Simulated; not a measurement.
# C: from a guess to a relaxed structure, part 2 of 3

Aim: relax a trial structure of C and see where it ends.

DFT PBE, scalar-relativistic, plane waves, PAW. The steps go on from the part before.

### 4 Coarse relaxation

input.yaml reads:

```yaml
crystal:
  lattice:
    - [4.51198576, 0.0, 0.0]
    - [0.0, 4.51198576, 0.0]
    - [0.0, 0.0, 4.51198576]
  atoms:
    - { symbol: C, position: [0.91628201, 0.33631499, 0.85557501] }
    - { symbol: C, position: [0.66368501, 0.14442499, 0.91628201] }
    - { symbol: C, position: [0.85557501, 0.08371799, 0.66368501] }
    - { symbol: C, position: [0.33631499, 0.85557501, 0.91628201] }
    - { symbol: C, position: [0.33631499, 0.14442499, 0.08371799] }
    - { symbol: C, position: [0.08371799, 0.66368501, 0.85557501] }
    - { symbol: C, position: [0.85557501, 0.91628201, 0.33631499] }
    - { symbol: C, position: [0.08371799, 0.33631499, 0.14442499] }
    - { symbol: C, position: [0.14442499, 0.91628201, 0.66368501] }
    - { symbol: C, position: [0.66368501, 0.85557501, 0.08371799] }
    - { symbol: C, position: [0.14442499, 0.08371799, 0.33631499] }
    - { symbol: C, position: [0.91628201, 0.66368501, 0.14442499] }
basis:
  ecutwfc: 420
kpoints:
  mp_grid: { grid: [4, 4, 4] }
hamiltonian:
  xc: pbe
scf:
  occupations: { method: gaussian, width: 0.1 }
  lower_state_search: "off"
output:
  forces: true
  stress: true
  eigenvalues: true
relax:
  adjacent_minimum: "off"
  f_tol: 0.04
  max_steps: 70
  cell: { stress_tol: 0.4 }
```

Launch:

```console
dft run input.yaml --threads 1 --pin off --max-ram 2560MiB --backend cpu --events-out ev --progress --plain --runs-dir out
```

The program printed:

```text
Warning: RAYON_NUM_THREADS=1 ignored (pool sized by the plan → 1); use --threads N
Engine: dft, x86_64-unknown-linux-gnu
Pseudopotentials: kind: paw
Pseudopotential: C, paw, valence charge 4, recommended cutoff 420 eV (normal), C.paw
Functional definition: PBE
  parameter kappa = 0.804
  parameter beta = 0.06672455060314922
  exchange = pbe_x(kappa = kappa, mu = beta*pi^2/3)
  correlation = pbe_c(beta = beta)
Crystal: 12 atoms, lattice volume = 91.855 Å³
Basis set: ecut = 420 eV, 1791 PW (Γ), exchange–correlation on 64×64×64 points (8 copies of the dense FFT grid, shifted against one another)
Bands: 36, of which v1, the nominal top of the filled ones, is band 24 counted from 1 (23 counted from 0)
Symmetry: 12 space group operations
Space group: P23 (ITA 195), of the structure as read, at distance tolerance 4.5e-5 Å
k-points: 11 of 64 (time reversal used)
Non-local potential: C, projectors of the file, l = 0: 2, l = 1: 2, l = 2: 1
PAW form: soft (Blöchl's): semilocal exchange-correlation on the pseudo side does not see the compensation charge
PAW one-centre angular grid: C, 110 points (default); XC on 64 Gauss nodes
Initial density: superposition of atomic densities (neutral atoms: chi_scale 0, normalization atom), corrected by the library's trained network
Initial wavefunctions: pseudopotential atomic-orbital guess
Functional: x = pbe(κ = 0.804, μ = 0.2195149727645171), c = pbe(β = 0.06672455060314922)
SCF iter   1: F=—  HF=-2983.401197 eV  |F-HF|=—  |Δ(HF+E_count)|=         —  Δρ=2.31e-2  dr2=2.48e-1  ethr=1.77e-3  ⟨swp⟩=6.2  Hψ=1906  notcnv=0  defer=14
preconditioner: auto → LDOS  [insulator: Δε(μ)=0.153 eV  Ē_g=14.598 eV  σ=0.100 eV  W_gap=0.62  n_scr=26 (ndim 8)  ℏωp=26.8 eV  f_vac=0.057  D(μ)=1.73/eV (n_scr^D=6)  ε∞_Penn≈4.4  β→1.0]
SCF iter   2: F=—  HF=-2983.414814 eV  |F-HF|=—  |Δ(HF+E_count)|=   1.36e-2  Δρ=8.11e-3  dr2=1.05e-1  ethr=5.16e-4  ⟨swp⟩=2.4  Hψ=793  notcnv=0  defer=63
SCF iter   3: F=—  HF=-2983.380900 eV  |F-HF|=—  |Δ(HF+E_count)|=   3.39e-2  Δρ=2.00e-3  dr2=3.68e-3  ethr=2.19e-4  ⟨swp⟩=2.0  Hψ=621  notcnv=0  defer=63
SCF iter   4: F=—  HF=-2983.380369 eV  |F-HF|=—  |Δ(HF+E_count)|=   5.31e-4  Δρ=2.57e-4  dr2=4.29e-5  ethr=7.66e-6  ⟨swp⟩=2.0  Hψ=544  notcnv=0  defer=63
SCF iter   5: F=—  HF=-2983.380341 eV  |F-HF|=—  |Δ(HF+E_count)|=   2.84e-5  Δρ=4.57e-5  dr2=1.72e-6  ethr=8.94e-8  ⟨swp⟩=2.1  Hψ=644  notcnv=0  defer=63
SCF iter   6: F=—  HF=-2983.380343 eV  |F-HF|=—  |Δ(HF+E_count)|=   1.52e-6  Δρ=1.17e-5  dr2=1.19e-7  ethr=2.08e-10  ⟨swp⟩=13.1  Hψ=2334  notcnv=0
SCF iter   7: F=-2983.380343 eV  HF=-2983.380343 eV  |F-HF|=1.92e-9  |Δ(HF+E_count)|=   2.60e-9  Δρ=2.00e-6  dr2=1.61e-9  ethr=2.08e-10  ⟨swp⟩=5.6  Hψ=1435  notcnv=0
SCF 1 converged in 7 iterations: F = -2983.380343 eV  dr2 = 1.61e-9
relax step   1: F+E_penalty+E_count = -2983.38034261 eV  Δ(F+E_penalty+E_count) = +0.000e0 eV  max|allowed force component| = 1.984e0 eV/Å  Δτ_max = 0.0000 Å  P = +33.300 GPa  Ω = 91.855 Å³  (7 SCF iters, dr2 threshold 1.00e-7 eV, accepted)
Crystal: 12 atoms, lattice volume = 96.592 Å³
Basis set: ecut = 420 eV, 1863 PW (Γ), exchange–correlation on 64×64×64 points (8 copies of the dense FFT grid, shifted against one another)
Initial density: handed on by an earlier stage of this run
Initial wavefunctions: those handed on with the density
iter 1 solved again at ethr=5.62e-4 eV; its pass at ethr=3.10e-3 eV (dr2=2.70e-1 eV) is discarded
SCF iter   1: F=—  HF=-2984.416655 eV  |F-HF|=—  |Δ(HF+E_count)|=         —  Δρ=1.47e-2  dr2=2.66e-1  ethr=5.62e-4  ⟨swp⟩=3.4  Hψ=1859  notcnv=0
preconditioner: auto → Resta (q_TF=auto, 2.428 Å⁻¹)  ε∞=4.5  [insulator: Δε(μ)=0.160 eV  Ē_g=14.062 eV  σ=0.100 eV  W_gap=0.62  n_scr=26 (ndim 8)  ℏωp=26.2 eV  f_vac=0.091  D(μ)=0.71/eV (n_scr^D=0)  ε∞_Penn≈4.5]
SCF iter   2: F=—  HF=-2984.346723 eV  |F-HF|=—  |Δ(HF+E_count)|=   6.99e-2  Δρ=6.81e-3  dr2=6.07e-2  ethr=5.54e-4  ⟨swp⟩=3.0  Hψ=677  notcnv=0
SCF iter   3: F=—  HF=-2984.327961 eV  |F-HF|=—  |Δ(HF+E_count)|=   1.88e-2  Δρ=1.04e-3  dr2=1.37e-3  ethr=1.26e-4  ⟨swp⟩=2.4  Hψ=708  notcnv=0
SCF iter   4: F=—  HF=-2984.328570 eV  |F-HF|=—  |Δ(HF+E_count)|=   6.09e-4  Δρ=2.10e-4  dr2=8.09e-5  ethr=2.85e-6  ⟨swp⟩=2.6  Hψ=660  notcnv=0
SCF iter   5: F=—  HF=-2984.328647 eV  |F-HF|=—  |Δ(HF+E_count)|=   7.73e-5  Δρ=5.54e-5  dr2=4.99e-6  ethr=1.69e-7  ⟨swp⟩=2.1  Hψ=588  notcnv=0
SCF iter   6: F=-2984.328660 eV  HF=-2984.328659 eV  |F-HF|=9.95e-7  |Δ(HF+E_count)|=   1.22e-5  Δρ=1.46e-5  dr2=3.01e-7  ethr=2.50e-9  ⟨swp⟩=10.5  Hψ=2248  notcnv=0
the search or the solves at the SCF's close seem to have found levels that the self-consistency loop had missed (the run counts 1). By its estimate they hold under 1e-12 electrons; where the run keeps them, the occupations were computed again with them
SCF 2 converged in 6 iterations: F = -2984.328660 eV  dr2 = 3.01e-7
relax step   2: F+E_penalty+E_count = -2984.32866030 eV  Δ(F+E_penalty+E_count) = -9.483e-1 eV  max|allowed force component| = 8.750e-1 eV/Å  Δτ_max = 0.0177 Å  P = +14.174 GPa  Ω = 96.592 Å³  energy of the carried Pulay correction = -1.854e-2 eV  (6 SCF iters, dr2 threshold 1.20e-6 eV, accepted)
Crystal: 12 atoms, lattice volume = 99.936 Å³
Basis set: ecut = 420 eV, 1935 PW (Γ), exchange–correlation on 64×64×64 points (8 copies of the dense FFT grid, shifted against one another)
iter 1 solved again at ethr=3.21e-4 eV; its pass at ethr=3.10e-3 eV (dr2=1.54e-1 eV) is discarded
SCF iter   1: F=—  HF=-2984.671524 eV  |F-HF|=—  |Δ(HF+E_count)|=         —  Δρ=1.14e-2  dr2=1.52e-1  ethr=3.21e-4  ⟨swp⟩=3.6  Hψ=1904  notcnv=0
preconditioner: auto → Resta (q_TF=auto, 2.414 Å⁻¹)  ε∞=4.5  [insulator: Δε(μ)=0.454 eV  Ē_g=13.674 eV  σ=0.100 eV  W_gap=0.91  n_scr=26 (ndim 8)  ℏωp=25.7 eV  f_vac=0.083  D(μ)=0.84/eV (n_scr^D=0)  ε∞_Penn≈4.5]
SCF iter   2: F=—  HF=-2984.632101 eV  |F-HF|=—  |Δ(HF+E_count)|=   3.94e-2  Δρ=5.29e-3  dr2=3.36e-2  ethr=3.16e-4  ⟨swp⟩=2.4  Hψ=564  notcnv=0
SCF iter   3: F=—  HF=-2984.621949 eV  |F-HF|=—  |Δ(HF+E_count)|=   1.02e-2  Δρ=7.53e-4  dr2=6.79e-4  ethr=6.99e-5  ⟨swp⟩=2.5  Hψ=603  notcnv=0
SCF iter   4: F=—  HF=-2984.622362 eV  |F-HF|=—  |Δ(HF+E_count)|=   4.14e-4  Δρ=1.42e-4  dr2=3.57e-5  ethr=1.41e-6  ⟨swp⟩=2.7  Hψ=652  notcnv=0
SCF iter   5: F=—  HF=-2984.622402 eV  |F-HF|=—  |Δ(HF+E_count)|=   4.00e-5  Δρ=3.57e-5  dr2=2.36e-6  ethr=7.43e-8  ⟨swp⟩=2.0  Hψ=577  notcnv=0
SCF iter   6: F=-2984.622408 eV  HF=-2984.622408 eV  |F-HF|=4.32e-7  |Δ(HF+E_count)|=   5.49e-6  Δρ=9.80e-6  dr2=1.46e-7  ethr=2.50e-9  ⟨swp⟩=11.1  Hψ=2183  notcnv=0
SCF 3 converged in 6 iterations: F = -2984.622408 eV  dr2 = 1.46e-7
relax step   3: F+E_penalty+E_count = -2984.62240808 eV  Δ(F+E_penalty+E_count) = -2.937e-1 eV  max|allowed force component| = 3.902e-1 eV/Å  Δτ_max = 0.0190 Å  P = +1.421 GPa  Ω = 99.936 Å³  energy of the carried Pulay correction = -3.108e-2 eV  (6 SCF iters, dr2 threshold 1.20e-6 eV, accepted)
[... from here on, the SCF cycles and remarks between the steps are left out ...]
relax step   4: F+E_penalty+E_count = -2984.85567639 eV  Δ(F+E_penalty+E_count) = -2.333e-1 eV  max|allowed force component| = 5.834e-1 eV/Å  Δτ_max = 0.0735 Å  P = -5.804 GPa  Ω = 98.030 Å³  energy of the carried Pulay correction = -2.399e-2 eV  (6 SCF iters, dr2 threshold 1.20e-6 eV, accepted)
relax step   5: F+E_penalty+E_count = -2985.16052138 eV  Δ(F+E_penalty+E_count) = -3.048e-1 eV  max|allowed force component| = 1.066e0 eV/Å  Δτ_max = 0.0769 Å  P = -3.659 GPa  Ω = 93.461 Å³  energy of the carried Pulay correction = -6.392e-3 eV  (6 SCF iters, dr2 threshold 1.20e-6 eV, accepted)
relax step   6: F+E_penalty+E_count = -2985.61620738 eV  Δ(F+E_penalty+E_count) = -4.557e-1 eV  max|allowed force component| = 1.713e0 eV/Å  Δτ_max = 0.0853 Å  P = +0.546 GPa  Ω = 89.530 Å³  energy of the carried Pulay correction = +9.457e-3 eV  (5 SCF iters, dr2 threshold 1.20e-6 eV, accepted)
relax step   7: F+E_penalty+E_count = -2987.11676903 eV  Δ(F+E_penalty+E_count) = -1.501e0 eV  max|allowed force component| = 2.416e0 eV/Å  Δτ_max = 0.1989 Å  P = +18.437 GPa  Ω = 82.920 Å³  energy of the carried Pulay correction = +3.771e-2 eV  (6 SCF iters, dr2 threshold 1.20e-6 eV, accepted)
relax step   8: F+E_penalty+E_count = -2987.09383883 eV  Δ(F+E_penalty+E_count) = +2.293e-2 eV  max|allowed force component| = 2.333e0 eV/Å  Δτ_max = 0.1904 Å  P = +32.886 GPa  Ω = 81.527 Å³  energy of the carried Pulay correction = +4.394e-2 eV  (6 SCF iters, dr2 threshold 1.20e-6 eV, rejected (line search))
relax step   9: F+E_penalty+E_count = -2988.24960499 eV  Δ(F+E_penalty+E_count) = -1.133e0 eV  max|allowed force component| = 6.739e-1 eV/Å  Δτ_max = 0.0952 Å  P = -2.627 GPa  Ω = 88.686 Å³  energy of the carried Pulay correction = +1.295e-2 eV  (8 SCF iters, accepted)
relax step  10: F+E_penalty+E_count = -2988.29856450 eV  Δ(F+E_penalty+E_count) = -4.896e-2 eV  max|allowed force component| = 5.831e-3 eV/Å  Δτ_max = 0.0120 Å  P = -0.129 GPa  Ω = 88.291 Å³  energy of the carried Pulay correction = +1.460e-2 eV  (6 SCF iters, dr2 threshold 1.20e-6 eV, accepted)
Basis set: ecut = 420 eV, 1743 PW (Γ), exchange–correlation on 60×60×60 points (8 copies of the dense FFT grid, shifted against one another)
Initial wavefunctions: pseudopotential atomic-orbital guess (no wavefunctions were taken with the density)
iter 1 solved again at ethr=1.34e-7 eV; its pass at ethr=3.10e-3 eV (dr2=6.42e-5 eV) is discarded
SCF iter   1: F=—  HF=-2988.286524 eV  |F-HF|=—  |Δ(HF+E_count)|=         —  Δρ=2.30e-4  dr2=6.49e-6  ethr=1.34e-7  ⟨swp⟩=3.0  Hψ=2847  notcnv=0
preconditioner: auto → Resta (q_TF=auto, 2.465 Å⁻¹)  ε∞=5.0  [insulator: Δε(μ)=0.199 eV  Ē_g=13.712 eV  σ=0.100 eV  W_gap=0.58  n_scr=26 (ndim 8)  ℏωp=27.4 eV  f_vac=0.000  D(μ)=4.99/eV (n_scr^D=56)  ε∞_Penn≈5.0]
SCF iter   2: F=—  HF=-2988.286256 eV  |F-HF|=—  |Δ(HF+E_count)|=   2.68e-4  Δρ=1.22e-4  dr2=1.72e-6  ethr=1.35e-8  ⟨swp⟩=2.0  Hψ=657  notcnv=0
iter 3 did not close the SCF: its close was put off for the readings that it lacked (scf_convergence_deferred on its scf_iter line)
SCF iter   3: F=-2988.286262 eV  HF=-2988.286262 eV  |F-HF|=7.51e-9  |Δ(HF+E_count)|=   5.29e-6  Δρ=4.89e-6  dr2=5.48e-9  ethr=3.59e-9  ⟨swp⟩=2.0  Hψ=662  notcnv=0
iter 4 did not close the SCF: its close was put off for the readings that it lacked (scf_convergence_deferred on its scf_iter line)
SCF iter   4: F=-2988.286262 eV  HF=-2988.286262 eV  |F-HF|=6.37e-12  |Δ(HF+E_count)|=   7.38e-9  Δρ=3.48e-7  dr2=1.04e-10  ethr=1.14e-11  ⟨swp⟩=2.0  Hψ=662  notcnv=0
iter 5 did not close the SCF: its close was put off for the readings that it lacked (scf_convergence_deferred on its scf_iter line)
SCF iter   5: F=-2988.286262 eV  HF=-2988.286262 eV  |F-HF|=9.55e-12  |Δ(HF+E_count)|=  4.09e-12  Δρ=9.97e-8  dr2=9.80e-12  ethr=1.00e-12  ⟨swp⟩=1.0  Hψ=396  notcnv=0
SCF iter   6: F=-2988.286262 eV  HF=-2988.286262 eV  |F-HF|=9.09e-13  |Δ(HF+E_count)|=  1.14e-11  Δρ=2.48e-8  dr2=6.65e-13  ethr=1.00e-12  ⟨swp⟩=2.2  Hψ=924  notcnv=0
SCF 11 converged in 6 iterations: F = -2988.286262 eV  dr2 = 6.65e-13
relax step  11: F+E_penalty+E_count = -2988.28626162 eV  Δ(F+E_penalty+E_count) = +1.230e-2 eV  max|allowed force component| = 5.910e-3 eV/Å  Δτ_max = 0.0000 Å  P = -0.350 GPa  Ω = 88.291 Å³  stress off target by 3.50e-1 GPa  SCF on the basis re-selected at this cell (its energy is not comparable with the rows above)  (6 SCF iters)
basis re-selected at this cell: Δ(F+E_penalty+E_count) = +1.230e-2 eV, ΔP = -0.221 GPa vs the last step (what re-selecting the basis moved, of the pressure what is left beyond the Pulay correction that the steps carried, after the strain that the cell walked since its last selection, with what the two solves' SCF thresholds leave and, on support functions, any second-order correction that the steps lacked; it is no measure of the basis error at this ecutwfc). The dense FFT grid was sized anew with the basis: this SCF ran on 30×30×30 points, the steps before it on 32×32×32, so part of this shift can come from that change (see relax.cell in the input reference). This SCF's stress stands 3.50e-1 GPa from its target on what of the cell is left free (relax.cell.stress_tol is 4.00e-1 GPa) and its largest allowed force component is 5.91e-3 eV/Å (relax.f_tol is 4.00e-2 eV/Å): within both
SCF converged after 6 iterations
Free energy (F): -2988.286262 eV
Harris-Foulkes:  -2988.286262 eV  (|F-HF|=9.09e-13)
Internal energy: -2988.261286 eV  (E = F + TS)
E sigma→0 (E₀):  -2988.273774 eV
Entropy (-TS):   -0.024976 eV (-2.081 meV/atom)
Fermi energy:    10.106718 eV
--- Per-component energies (eV) ---
  E_band       = 28.908118
  E_kinetic    = 1075.211747
  E_local      = -1193.914169  (includes V_loc(G=0)·N_el)
  E_nonlocal   = 322.474336
  E_hartree    = 303.941114
  E_xc         = -569.447964
  E_vxc        = -705.381751  (∫ρ·V_xc dr)
  E_paw        = -1188.672703  (= ΣΔE_a)
  E_vpaw       = -77.364350  (= ΣTr[D̂ρ^β])
  E_aug_tail   = 0.000088  (compensation charges beyond the density's cutoff)
  E_ewald      = -1737.853734
  E_smearing   = -0.024976  (= −TS)
  E_closure    = -0.000000  (closes the sum)
  Σ components = -2988.286262   (vs F -2988.286262, Δ=0.00e0)
--- Forces (eV/Å), atoms counted from 1 ---
  atom   1  C     -0.00126507    -0.00591019     0.00023810
  atom   2  C      0.00591019    -0.00023810    -0.00126507
  atom   3  C      0.00023810     0.00126507     0.00591019
  atom   4  C     -0.00591019     0.00023810    -0.00126507
  atom   5  C     -0.00591019    -0.00023810     0.00126507
  atom   6  C      0.00126507     0.00591019     0.00023810
  atom   7  C      0.00023810    -0.00126507    -0.00591019
  atom   8  C      0.00126507    -0.00591019    -0.00023810
  atom   9  C     -0.00023810    -0.00126507     0.00591019
  atom  10  C      0.00591019     0.00023810     0.00126507
  atom  11  C     -0.00023810     0.00126507    -0.00591019
  atom  12  C     -0.00126507     0.00591019    -0.00023810
  max |Σ_I F_I| component: 7.11e-17 eV/Å
--- Stress (GPa, compression-positive) ---
       -0.350317       0.000000      -0.000000
        0.000000      -0.350317      -0.000000
       -0.000000      -0.000000      -0.350317
  P = ⅓ Tr σ = -0.3503 GPa (-3.503 kbar)
--- Band table (eV; the first three rows and the last of 11) ---
  k-point 0: bands = ["-11.0660", "-8.2997", "-8.2997", "-8.2997", "-5.0672", "-5.0672", "-1.7273", "-1.4743", "-1.4743", "-1.4743", "1.5106", "1.8845", "1.8845", "2.9840", "2.9840", "2.9840", "4.4935", "4.4935", "4.4935", "5.3543", "5.3543", "5.3543", "9.7117", "9.7117", "9.7117", "12.3828", "12.3828", "14.0459", "14.0459", "14.0459", "14.1299", "16.2307", "17.0542", "17.0542", "17.0542", "17.7951"]
  k-point 1: bands = ["-10.7875", "-8.9410", "-8.2732", "-8.2718", "-4.7548", "-4.4470", "-2.3397", "-2.1153", "-2.0454", "-0.8885", "1.0948", "1.4324", "1.5716", "2.7995", "3.5102", "4.4217", "4.7179", "4.8861", "5.0853", "5.3153", "5.3399", "5.8345", "8.8957", "10.0552", "10.2900", "10.6257", "12.3906", "13.1398", "13.8652", "14.2281", "15.5000", "16.8149", "16.8241", "17.1727", "17.1745", "17.2503"]
  k-point 2: bands = ["-10.0060", "-10.0050", "-8.2452", "-8.2443", "-3.9627", "-3.9607", "-2.9906", "-2.9905", "-2.2976", "-0.5708", "0.9016", "0.9935", "0.9943", "3.7681", "4.3152", "4.3809", "4.3846", "4.5522", "5.6222", "5.9815", "5.9821", "7.0187", "8.4728", "8.4742", "10.8825", "11.0083", "11.5717", "12.7658", "12.7671", "13.8259", "16.7023", "16.7035", "16.9773", "17.1429", "17.3708", "18.1739"]
  k-point 10: bands = ["-9.1627", "-9.1627", "-9.1627", "-8.4520", "-5.0960", "-5.0960", "-5.0960", "-1.2873", "-1.2873", "-1.2873", "0.4130", "3.6217", "3.6217", "3.6217", "3.8602", "3.8602", "3.8602", "4.9831", "4.9831", "6.7180", "6.7180", "6.7180", "9.6278", "9.6278", "11.6181", "11.6181", "11.6181", "11.6659", "11.6659", "11.6659", "14.0408", "17.0522", "17.0522", "17.4710", "17.4710", "17.4710"]
--- Relaxed structure (10 steps of the walk, 9 accepted, 1 SCFs on fresh bases) ---
  F+E_penalty+E_count = -2988.28626162 eV   max|allowed force component| = 5.910e-3 eV/Å   (the final SCF, on the basis selected at the relaxed cell)
  cell:  # Å, volume = 88.2905 Å³
    - [4.452849452753958, 2.5679065925163156e-34, 4.237045877651919e-33]
    - [-1.1555579666323413e-33, 4.452849452753958, 6.740754805355325e-34]
    - [4.237045877651919e-33, 6.740754805355325e-34, 4.452849452753958]
  atoms:
    - { symbol: C, position: [0.8828301061984831, 0.3829276810008877, 0.7499689958139365] }
    - { symbol: C, position: [0.6170723189991125, 0.2500310041860635, 0.8828301061984831] }
    - { symbol: C, position: [0.7499689958139365, 0.11716989380151688, 0.6170723189991125] }
    - { symbol: C, position: [0.3829276810008877, 0.7499689958139365, 0.8828301061984831] }
    - { symbol: C, position: [0.3829276810008877, 0.2500310041860635, 0.11716989380151685] }
    - { symbol: C, position: [0.11716989380151685, 0.6170723189991125, 0.7499689958139365] }
    - { symbol: C, position: [0.7499689958139365, 0.8828301061984831, 0.3829276810008877] }
    - { symbol: C, position: [0.11716989380151685, 0.3829276810008877, 0.2500310041860635] }
    - { symbol: C, position: [0.2500310041860635, 0.8828301061984831, 0.6170723189991125] }
    - { symbol: C, position: [0.6170723189991125, 0.7499689958139365, 0.11716989380151685] }
    - { symbol: C, position: [0.2500310041860635, 0.11716989380151685, 0.3829276810008877] }
    - { symbol: C, position: [0.8828301061984831, 0.6170723189991125, 0.2500310041860635] }
```

It took 35 s on 1 thread of Intel Xeon Platinum 8259CL at 2.50GHz (Skylake/Cascade Lake), shared host; peak memory 0.38 GiB.

The steps of the relaxation:

| step | E - E(step 1) (eV/cell) | largest force component (eV/Å) | pressure (GPa) | volume (Å³) |
| --- | --- | --- | --- | --- |
| 1 | 0.0000 | 1.9840 | 33.30 | 91.86 |
| 2 | -0.9483 | 0.8750 | 14.17 | 96.59 |
| 3 | -1.2421 | 0.3902 | 1.42 | 99.94 |
| 4 | -1.4753 | 0.5834 | -5.80 | 98.03 |
| 5 | -1.7802 | 1.0662 | -3.66 | 93.46 |
| 6 | -2.2359 | 1.7133 | 0.55 | 89.53 |
| 7 | -3.7364 | 2.4156 | 18.44 | 82.92 |
| 8 | -3.7135 | 2.3329 | 32.89 | 81.53 |
| 9 | -4.8693 | 0.6739 | -2.63 | 88.69 |
| 10 | -4.9182 | 0.0058 | -0.13 | 88.29 |
| 11 | -4.9059 | 0.0059 | -0.35 | 88.29 |

Step 1 is the start. Step 11 repeats the geometry before it on a plane-wave basis chosen anew for that cell, so its energy need not be comparable with the rows above. Step 8 was tried and not accepted.

|  | before | after | change |
| --- | --- | --- | --- |
| a (Å) | 4.512 | 4.453 | -1.3 % |
| b (Å) | 4.512 | 4.453 | -1.3 % |
| c (Å) | 4.512 | 4.453 | -1.3 % |
| volume (Å³/atom) | 7.65 | 7.36 | -3.9 % |
| shortest distance (Å) | 1.457 | 1.449 | -0.5 % |
| space group (0.01 Å) | P23 | P4_232 | changed |

Forces and stress were held to the start's 12 operations: a distortion of lower symmetry was not tested.

(Continued in part 3 of 3.)
